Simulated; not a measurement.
**YIr2Si2 (I4/mmm): equation of state**

Aim: the bulk modulus of YIr2Si2 (I4/mmm) from energies at several volumes around the relaxed one, with shape and atoms relaxed at each.

The COD entry's cell or inner coordinates are ideal or old and differ from later refinements, so a difference from it is no clean test against experiment.

Computed with an electronic-structure code (DFT PBE, scalar-relativistic, plane waves, PAW, unless a step's input says otherwise).

Spin polarisation is switched off on purpose; where the compound carries moments, volume, stiffness and gap are then not the real material's.

## (1) The starting structure

Symmetry: I4/mmm, No. 139, tetragonal system. Conventional cell: a = 4.079 Å, b = 4.079 Å, c = 9.984 Å, α = 90.00°, β = 90.00°, γ = 90.00°. Around Y (site symmetry 4/mmm) lie 8 Si at 3.13 Å and 8 Ir at 3.22 Å. Si (site symmetry 4mm) has 4 Ir at 2.41 Å and 1 Si at 2.43 Å and 4 Y at 3.13 Å as nearest neighbours. Ir (site symmetry -4m2) is surrounded by 4 Si at 2.41 Å.

As a file:

```xyz
5
Lattice="-2.0396 2.0396 4.9918 2.0396 -2.0396 4.9918 2.0396 2.0396 -4.9918" Properties=species:S:1:pos:R:3 pbc="T T T"
Y     0.0000    0.0000    0.0000
Si    0.0000    0.0000    3.7789
Si    0.0000    0.0000    6.2046
Ir    0.0000    2.0396    2.4959
Ir    2.0396    0.0000    2.4959
```

This cell comes from an earlier session at PBE: 16.612 Å³/atom at 0.00 GPa, on a 14×14×14 mesh.

Volume factors to run: 0.980, 1.020, 0.960, 1.040.

## (2) Scaling the volume by 0.980

Input file input.yaml:

```yaml
crystal:
  lattice:
    - [-2.0258627263, 2.0258627263, 4.9582698246]
    - [2.0258627263, -2.0258627263, 4.9582698246]
    - [2.0258627263, 2.0258627263, -4.9582698246]
  atoms:
    - { symbol: "Y", position: [0.0, 0.0, 0.0] }
    - { symbol: Si, position: [0.3785136, 0.3785136, 0.0] }
    - { symbol: Si, position: [0.6214864, 0.6214864, 0.0] }
    - { symbol: Ir, position: [0.75, 0.25, 0.5] }
    - { symbol: Ir, position: [0.25, 0.75, 0.5] }
basis:
  ecutwfc: 420
  ecutrho_ratio: 4
kpoints:
  mp_grid: { grid: [14, 14, 14] }
hamiltonian:
  xc: pbe
scf:
  occupations: { method: gaussian, width: 0.05 }
output:
  forces: true
  stress: true
  eigenvalues: true
relax:
  f_tol: 0.01
  max_steps: 40
  cell: { stress_tol: 0.1, fix: [volume] }
```

Launch:

```
> dft run input.yaml --threads 1 --pin off --max-ram 2560MiB --backend cpu --events-out ev --progress --plain --runs-dir out
```

Output:

```text
Warning: RAYON_NUM_THREADS=1 ignored (pool sized by the plan → 1); use --threads N
Engine: dft, aarch64-unknown-linux-gnu
Pseudopotentials: kind: paw
Pseudopotential: Y, paw, valence charge 11, recommended cutoff 420 eV (normal), Y.paw
Pseudopotential: Si, paw, valence charge 4, recommended cutoff 420 eV (normal), Si.paw
Pseudopotential: Ir, paw, valence charge 17, recommended cutoff 420 eV (normal), Ir.paw
Functional definition: PBE
  parameter kappa = 0.804
  parameter beta = 0.06672455060314922
  exchange = pbe_x(kappa = kappa, mu = beta*pi^2/3)
  correlation = pbe_c(beta = beta)
Crystal: 5 atoms, lattice volume = 81.397 Å³
Basis set: ecut = 420 eV, 1621 PW (Γ), exchange–correlation on 80×80×80 points (8 copies of the dense FFT grid, shifted against one another)
Bands: 32, of which v1, the nominal top of the filled ones, is band 27 counted from 1 (26 counted from 0)
Symmetry: 16 space group operations
Space group: I4/mmm (ITA 139), of the structure as read, at distance tolerance 4.3e-5 Å
k-points: 244 of 2744
Non-local potential: Y, projectors of the file, l = 0: 3, l = 1: 2, l = 2: 2, l = 3: 1
Non-local potential: Si, projectors of the file, l = 0: 2, l = 1: 2, l = 2: 2
Non-local potential: Ir, projectors of the file, l = 0: 3, l = 1: 2, l = 2: 2, l = 3: 1
PAW form: soft (Blöchl's): semilocal exchange-correlation on the pseudo side does not see the compensation charge
PAW one-centre angular grid: Y, 590 points (default); XC on 64 Gauss nodes
PAW one-centre angular grid: Si, 110 points (default); XC on 64 Gauss nodes
PAW one-centre angular grid: Ir, 590 points (default); XC on 64 Gauss nodes
Initial density: superposition of atomic densities (neutral atoms: chi_scale 0, normalization atom), corrected by the library's trained network
Initial wavefunctions: pseudopotential atomic-orbital guess
Functional: x = pbe(κ = 0.804, μ = 0.2195149727645171), c = pbe(β = 0.06672455060314922)
SCF iter   1: F=—  HF=-28996.301769 eV  |F-HF|=—  |Δ(HF+E_count)|=         —  Δρ=2.86e-3  dr2=5.22e-3  ethr=1.77e-3  ⟨swp⟩=5.8  Hψ=31691  notcnv=0
preconditioner: auto → Kerker (q_TF=auto, 2.540 Å⁻¹)  [metal: Δε(μ)=0.008 eV  Ē_g=9.990 eV  σ=0.050 eV  W_gap=0.09  n_scr=32 (ndim 8)  ℏωp=24.3 eV  f_vac=0.000  D(μ)=2.39/eV (n_scr^D=14)]
SCF iter   2: F=—  HF=-28996.302350 eV  |F-HF|=—  |Δ(HF+E_count)|=   5.81e-4  Δρ=1.50e-3  dr2=1.32e-3  ethr=9.84e-6  ⟨swp⟩=2.2  Hψ=13568  notcnv=0  defer=1
SCF iter   3: F=—  HF=-28996.302345 eV  |F-HF|=—  |Δ(HF+E_count)|=   5.69e-6  Δρ=3.27e-4  dr2=1.35e-4  ethr=2.50e-6  ⟨swp⟩=2.2  Hψ=10618  notcnv=0  defer=1
SCF iter   4: F=—  HF=-28996.302314 eV  |F-HF|=—  |Δ(HF+E_count)|=   3.10e-5  Δρ=8.93e-5  dr2=1.34e-5  ethr=2.55e-7  ⟨swp⟩=2.0  Hψ=10631  notcnv=0  defer=1
SCF iter   5: F=—  HF=-28996.302309 eV  |F-HF|=—  |Δ(HF+E_count)|=   4.80e-6  Δρ=1.71e-5  dr2=4.22e-7  ethr=2.54e-8  ⟨swp⟩=2.0  Hψ=10922  notcnv=0  defer=1
SCF iter   6: F=-28996.302309 eV  HF=-28996.302309 eV  |F-HF|=8.08e-9  |Δ(HF+E_count)|=   1.40e-8  Δρ=3.84e-6  dr2=1.47e-8  ethr=1.89e-10  ⟨swp⟩=7.6  Hψ=30752  notcnv=0
SCF 1 converged in 6 iterations: F = -28996.302309 eV  dr2 = 1.47e-8
relax step   1: F+E_penalty+E_count = -28996.30230888 eV  Δ(F+E_penalty+E_count) = +0.000e0 eV  max|allowed force component| = 1.849e-1 eV/Å  Δτ_max = 0.0000 Å  P = +4.010 GPa  Ω = 81.397 Å³  fix = [volume]  reactions: volume +4.010 GPa  (6 SCF iters, dr2 threshold 1.00e-7 eV, accepted)
Initial density: handed on by an earlier stage of this run
Initial wavefunctions: those handed on with the density
iter 1 solved again at ethr=2.85e-7 eV; its pass at ethr=3.10e-3 eV (dr2=1.51e-4 eV) is discarded
SCF iter   1: F=—  HF=-28996.303639 eV  |F-HF|=—  |Δ(HF+E_count)|=         —  Δρ=3.70e-4  dr2=1.54e-4  ethr=2.85e-7  ⟨swp⟩=2.4  Hψ=33591  notcnv=0
preconditioner: auto → Kerker (q_TF=auto, 2.540 Å⁻¹)  [metal: Δε(μ)=0.001 eV  Ē_g=9.978 eV  σ=0.050 eV  W_gap=0.01  n_scr=32 (ndim 8)  ℏωp=24.3 eV  f_vac=0.000  D(μ)=2.41/eV (n_scr^D=14)]
SCF iter   2: F=—  HF=-28996.303608 eV  |F-HF|=—  |Δ(HF+E_count)|=   3.07e-5  Δρ=2.09e-4  dr2=5.58e-5  ethr=2.85e-7  ⟨swp⟩=1.0  Hψ=7815  notcnv=0
SCF iter   3: F=—  HF=-28996.303593 eV  |F-HF|=—  |Δ(HF+E_count)|=   1.53e-5  Δρ=2.77e-5  dr2=1.57e-6  ethr=1.05e-7  ⟨swp⟩=2.0  Hψ=11049  notcnv=0
iter 4 did not close the SCF: its close was put off for the readings that it lacked (scf_convergence_deferred on its scf_iter line)
SCF iter   4: F=-28996.303593 eV  HF=-28996.303593 eV  |F-HF|=1.98e-8  |Δ(HF+E_count)|=   3.95e-7  Δρ=8.10e-6  dr2=4.51e-8  ethr=2.97e-9  ⟨swp⟩=2.0  Hψ=11150  notcnv=0
iter 5 did not close the SCF: its close was put off for the readings that it lacked (scf_convergence_deferred on its scf_iter line)
SCF iter   5: F=-28996.303593 eV  HF=-28996.303593 eV  |F-HF|=2.62e-9  |Δ(HF+E_count)|=   7.19e-9  Δρ=1.80e-6  dr2=4.35e-9  ethr=8.51e-11  ⟨swp⟩=2.0  Hψ=11139  notcnv=0
SCF iter   6: F=-28996.303593 eV  HF=-28996.303593 eV  |F-HF|=2.62e-10  |Δ(HF+E_count)|=  5.31e-10  Δρ=4.08e-7  dr2=3.41e-10  ethr=8.20e-12  ⟨swp⟩=1.0  Hψ=18733  notcnv=0
SCF 2 converged in 6 iterations: F = -28996.303593 eV  dr2 = 3.41e-10
relax step   2: F+E_penalty+E_count = -28996.30359273 eV  Δ(F+E_penalty+E_count) = -1.284e-3 eV  max|allowed force component| = 3.419e-2 eV/Å  Δτ_max = 0.0060 Å  P = +3.791 GPa  Ω = 81.397 Å³  energy of the carried Pulay correction = +7.368e-18 eV  fix = [volume]  reactions: volume +3.791 GPa  (6 SCF iters, dr2 threshold 5.00e-7 eV, accepted)
iter 1 solved again at ethr=1.05e-7 eV; its pass at ethr=3.10e-3 eV (dr2=5.58e-5 eV) is discarded
SCF iter   1: F=—  HF=-28996.303719 eV  |F-HF|=—  |Δ(HF+E_count)|=         —  Δρ=2.57e-4  dr2=6.48e-5  ethr=1.05e-7  ⟨swp⟩=3.0  Hψ=38389  notcnv=0
preconditioner: auto → Kerker (q_TF=auto, 2.540 Å⁻¹)  [metal: Δε(μ)=0.009 eV  Ē_g=9.976 eV  σ=0.050 eV  W_gap=0.10  n_scr=32 (ndim 8)  ℏωp=24.3 eV  f_vac=0.000  D(μ)=2.42/eV (n_scr^D=14)]
SCF iter   2: F=—  HF=-28996.303701 eV  |F-HF|=—  |Δ(HF+E_count)|=   1.77e-5  Δρ=1.49e-4  dr2=2.35e-5  ethr=1.05e-7  ⟨swp⟩=1.0  Hψ=7812  notcnv=0
SCF iter   3: F=—  HF=-28996.303694 eV  |F-HF|=—  |Δ(HF+E_count)|=   7.81e-6  Δρ=1.61e-5  dr2=3.60e-7  ethr=4.43e-8  ⟨swp⟩=2.0  Hψ=11222  notcnv=0
iter 4 did not close the SCF: its close was put off for the readings that it lacked (scf_convergence_deferred on its scf_iter line)
SCF iter   4: F=-28996.303694 eV  HF=-28996.303694 eV  |F-HF|=3.86e-10  |Δ(HF+E_count)|=   9.45e-8  Δρ=4.40e-6  dr2=1.15e-8  ethr=6.80e-10  ⟨swp⟩=2.0  Hψ=11284  notcnv=0
iter 5 did not close the SCF: its close was put off for the readings that it lacked (scf_convergence_deferred on its scf_iter line)
SCF iter   5: F=-28996.303694 eV  HF=-28996.303694 eV  |F-HF|=1.67e-10  |Δ(HF+E_count)|=   2.07e-9  Δρ=9.96e-7  dr2=8.66e-10  ethr=2.17e-11  ⟨swp⟩=2.1  Hψ=11354  notcnv=0
SCF iter   6: F=-28996.303694 eV  HF=-28996.303694 eV  |F-HF|=1.09e-11  |Δ(HF+E_count)|=  1.16e-10  Δρ=1.58e-7  dr2=3.25e-11  ethr=1.63e-12  ⟨swp⟩=1.0  Hψ=20158  notcnv=0
SCF 3 converged in 6 iterations: F = -28996.303694 eV  dr2 = 3.25e-11
relax step   3: F+E_penalty+E_count = -28996.30369357 eV  Δ(F+E_penalty+E_count) = -1.008e-4 eV  max|allowed force component| = 2.687e-3 eV/Å  Δτ_max = 0.0012 Å  P = +3.715 GPa  Ω = 81.397 Å³  energy of the carried Pulay correction = +7.368e-18 eV  fix = [volume]  reactions: volume +3.715 GPa  (6 SCF iters, dr2 threshold 1.78e-7 eV, accepted)
[... 12 lines left out ...]
relax step   4: F+E_penalty+E_count = -28996.30375016 eV  Δ(F+E_penalty+E_count) = -5.659e-5 eV  max|allowed force component| = 2.094e-4 eV/Å  Δτ_max = 0.0000 Å  P = +3.728 GPa  Ω = 81.397 Å³  energy of the carried Pulay correction = +2.019e-15 eV  fix = [volume]  reactions: volume +3.728 GPa  (6 SCF iters, dr2 threshold 8.38e-8 eV, accepted)
Initial wavefunctions: pseudopotential atomic-orbital guess (no wavefunctions were taken with the density)
iter 1 solved again at ethr=1.19e-7 eV; its pass at ethr=3.10e-3 eV (dr2=6.29e-5 eV) is discarded
SCF iter   1: F=—  HF=-28996.303761 eV  |F-HF|=—  |Δ(HF+E_count)|=         —  Δρ=1.99e-6  dr2=6.04e-10  ethr=1.19e-7  ⟨swp⟩=3.0  Hψ=52042  notcnv=0
eigensolver tolerance schedule: the retry pair's looser diagonalisation over-reported the residual by 104136.06 of it (diagonalisation noise at an unbounded share of the residual, at the tolerance the schedule requests for it); recorded, not acted on — ethr = c·dr2/N_el stays at c = 1.0e-1
preconditioner: auto → Kerker (q_TF=auto, 2.540 Å⁻¹)  [metal: Δε(μ)=0.010 eV  Ē_g=9.977 eV  σ=0.050 eV  W_gap=0.11  n_scr=32 (ndim 8)  ℏωp=24.3 eV  f_vac=0.000  D(μ)=2.42/eV (n_scr^D=14)]
SCF iter   2: F=—  HF=-28996.303755 eV  |F-HF|=—  |Δ(HF+E_count)|=   6.38e-6  Δρ=1.01e-6  dr2=1.24e-10  ethr=1.14e-12  ⟨swp⟩=3.9  Hψ=21072  notcnv=0
iter 3 did not close the SCF: its close was put off for the readings that it lacked (scf_convergence_deferred on its scf_iter line)
SCF iter   3: F=-28996.303755 eV  HF=-28996.303755 eV  |F-HF|=2.55e-11  |Δ(HF+E_count)|=  1.13e-10  Δρ=3.59e-7  dr2=1.92e-11  ethr=1.00e-12  ⟨swp⟩=1.0  Hψ=7808  notcnv=0
iter 4 did not close the SCF: its close was put off for the readings that it lacked (scf_convergence_deferred on its scf_iter line)
SCF iter   4: F=-28996.303755 eV  HF=-28996.303755 eV  |F-HF|=0.00e0  |Δ(HF+E_count)|=  7.28e-12  Δρ=1.02e-7  dr2=2.88e-12  ethr=1.00e-12  ⟨swp⟩=1.0  Hψ=7808  notcnv=0
iter 5 did not close the SCF: its close was put off for the readings that it lacked (scf_convergence_deferred on its scf_iter line)
SCF iter   5: F=-28996.303755 eV  HF=-28996.303755 eV  |F-HF|=1.82e-11  |Δ(HF+E_count)|=  2.18e-11  Δρ=2.87e-8  dr2=6.84e-13  ethr=1.00e-12  ⟨swp⟩=1.0  Hψ=7808  notcnv=0
iter 6 did not close the SCF: its close was put off for the readings that it lacked (scf_convergence_deferred on its scf_iter line)
SCF iter   6: F=-28996.303755 eV  HF=-28996.303755 eV  |F-HF|=7.28e-12  |Δ(HF+E_count)|=  7.28e-12  Δρ=1.56e-8  dr2=2.32e-13  ethr=1.00e-12  ⟨swp⟩=1.0  Hψ=7808  notcnv=0
SCF iter   7: F=-28996.303755 eV  HF=-28996.303755 eV  |F-HF|=0.00e0  |Δ(HF+E_count)|=    0.00e0  Δρ=3.99e-9  dr2=1.72e-14  ethr=1.00e-12  ⟨swp⟩=1.0  Hψ=16632  notcnv=0
SCF 5 converged in 7 iterations: F = -28996.303755 eV  dr2 = 1.72e-14
relax step   5: F+E_penalty+E_count = -28996.30375469 eV  Δ(F+E_penalty+E_count) = -4.530e-6 eV  max|allowed force component| = 2.172e-4 eV/Å  Δτ_max = 0.0000 Å  P = +3.727 GPa  Ω = 81.397 Å³  fix = [volume]  reactions: volume +3.727 GPa  stress off target by 3.99e-3 GPa on what of the cell is left free  SCF on the basis re-selected at this cell (its energy is not comparable with the rows above)  (7 SCF iters)
basis re-selected at this cell: Δ(F+E_penalty+E_count) = -4.530e-6 eV, ΔP = -0.000 GPa vs the last step (what re-selecting the basis moved, of the pressure what is left beyond the Pulay correction that the steps carried, after the strain that the cell walked since its last selection, with what the two solves' SCF thresholds leave and, on support functions, any second-order correction that the steps lacked; it is no measure of the basis error at this ecutwfc). This SCF's stress stands 3.99e-3 GPa from its target on what of the cell is left free (relax.cell.stress_tol is 1.00e-1 GPa) and its largest allowed force component is 2.17e-4 eV/Å (relax.f_tol is 1.00e-2 eV/Å): within both
SCF converged after 7 iterations
Free energy (F): -28996.303755 eV
Harris-Foulkes:  -28996.303755 eV  (|F-HF|=0.00e0)
Internal energy: -28996.300732 eV  (E = F + TS)
E sigma→0 (E₀):  -28996.302243 eV
Entropy (-TS):   -0.003023 eV (-0.605 meV/atom)
Fermi energy:    16.523117 eV
--- Per-component energies (eV) ---
  E_band       = -433.939574
  E_kinetic    = 1644.462640
  E_local      = -4336.217601  (includes V_loc(G=0)·N_el)
  E_nonlocal   = 244.536759
  E_hartree    = 1718.766316
  E_xc         = -826.181686
  E_vxc        = -901.553111  (∫ρ·V_xc dr)
  E_paw        = -22298.189119  (= ΣΔE_a)
  E_vpaw       = -522.701050  (= ΣTr[D̂ρ^β])
  E_aug_tail   = 0.000162  (compensation charges beyond the density's cutoff)
  E_ewald      = -5143.478203
  E_smearing   = -0.003023  (= −TS)
  E_closure    = 0.000000  (closes the sum)
  Σ components = -28996.303755   (vs F -28996.303755, Δ=0.00e0)
--- Forces (eV/Å), atoms counted from 1 ---
  atom   1  Y     -0.00000000     0.00000000     0.00000000
  atom   2  Si    -0.00000000    -0.00000000    -0.00021725
  atom   3  Si     0.00000000     0.00000000     0.00021725
  atom   4  Ir     0.00000000     0.00000000     0.00000000
  atom   5  Ir     0.00000000     0.00000000     0.00000000
  max |Σ_I F_I| component: 5.55e-32 eV/Å
--- Stress (GPa, compression-positive) ---
        3.729447       0.000000       0.000000
        0.000000       3.729447       0.000000
        0.000000       0.000000       3.723465
  P = ⅓ Tr σ = 3.7275 GPa (37.275 kbar)
--- Band table (eV; the first three rows and the last of 244) ---
  k-point 0: bands = ["-75.8499", "-75.8289", "-32.9401", "-32.9401", "-32.7179", "-32.7179", "-32.6758", "-32.6258", "-25.9655", "-5.9996", "-5.9858", "-5.9858", "4.6575", "7.9269", "9.3335", "11.0014", "11.1637", "11.1637", "13.0477", "13.7610", "13.7610", "14.1074", "14.3741", "15.4060", "15.4060", "15.4449", "15.8810", "17.2520", "18.7925", "18.7925", "19.1529", "20.1325"]
  k-point 1: bands = ["-75.8494", "-75.8294", "-32.9415", "-32.9282", "-32.7305", "-32.7168", "-32.6745", "-32.6270", "-25.9649", "-5.9987", "-5.9924", "-5.9904", "4.7627", "7.9720", "9.4266", "10.9112", "11.2219", "11.2351", "12.7970", "13.4739", "14.0230", "14.1148", "14.3730", "15.1957", "15.3060", "15.3676", "15.8340", "17.3568", "17.9169", "19.0061", "19.6378", "20.3985"]
  k-point 2: bands = ["-75.8479", "-75.8309", "-32.9455", "-32.8948", "-32.7658", "-32.7138", "-32.6709", "-32.6304", "-25.9634", "-6.0102", "-6.0032", "-5.9961", "5.0613", "8.0957", "9.6436", "10.7020", "11.4257", "11.4408", "12.4380", "12.7334", "14.1004", "14.3050", "14.3788", "14.7785", "14.9654", "15.2843", "15.7245", "17.1497", "17.5482", "19.5545", "19.8386", "20.7777"]
  k-point 243: bands = ["-75.8499", "-75.8289", "-32.9401", "-32.9401", "-32.7179", "-32.7179", "-32.6764", "-32.6257", "-25.9637", "-6.0261", "-5.9827", "-5.9827", "5.8375", "6.2349", "9.7204", "11.0435", "11.1170", "11.1170", "12.1920", "12.8807", "13.3132", "13.3132", "15.5280", "15.9967", "15.9967", "16.1919", "17.2517", "18.3269", "18.7085", "20.0615", "20.1666", "20.1666"]
--- Relaxed structure (4 steps of the walk, 4 accepted, 1 SCFs on fresh bases) ---
  F+E_penalty+E_count = -28996.30375469 eV   max|allowed force component| = 2.172e-4 eV/Å   (the final SCF, on the basis selected at the relaxed cell)
  cell:  # Å, volume = 81.3973 Å³
    - [-2.0268707035839513, 2.0268707035839513, 4.953339484824614]
    - [2.0268707035839513, -2.0268707035839513, 4.953339484824614]
    - [2.0268707035839513, 2.0268707035839513, -4.953339484824614]
  atoms:
    - { symbol: Y, position: [-1.7083236234033966e-23, -1.7083236233920052e-23, 3.43690026397154e-35] }
    - { symbol: Si, position: [0.379239880193309, 0.379239880193309, -1.5618791376570016e-34] }
    - { symbol: Si, position: [0.620760119806691, 0.620760119806691, -3.066401757073481e-34] }
    - { symbol: Ir, position: [0.7500000000000001, 0.24999999999999994, 0.5000000000000001] }
    - { symbol: Ir, position: [0.24999999999999994, 0.7500000000000001, 0.5000000000000001] }
```

Run time: 3.8 min. Hardware: 1 thread of Arm Neoverse V1, shared host; peak memory 0.74 GiB.

Relaxation path:

| step | energy from step 1 (meV/atom) | largest force component (eV/Å) | pressure (GPa) | volume (Å³/atom) |
| --- | --- | --- | --- | --- |
| 1 | 0.0 | 0.185 | 4.01 | 16.279 |
| 2 | -0.3 | 0.034 | 3.79 | 16.279 |
| 3 | -0.3 | 0.003 | 3.71 | 16.279 |
| 4 | -0.3 | 0.000 | 3.73 | 16.279 |
| 5 | -0.3 | 0.000 | 3.73 | 16.279 |

Step 1 is the start. Step 5 repeats the geometry before it on a plane-wave basis chosen anew for the final cell, which leaves the energy as it was.

This gives: volume 16.279 Å³/atom, pressure 3.73 GPa, no gap.

(Continued in part 2 of 4.)
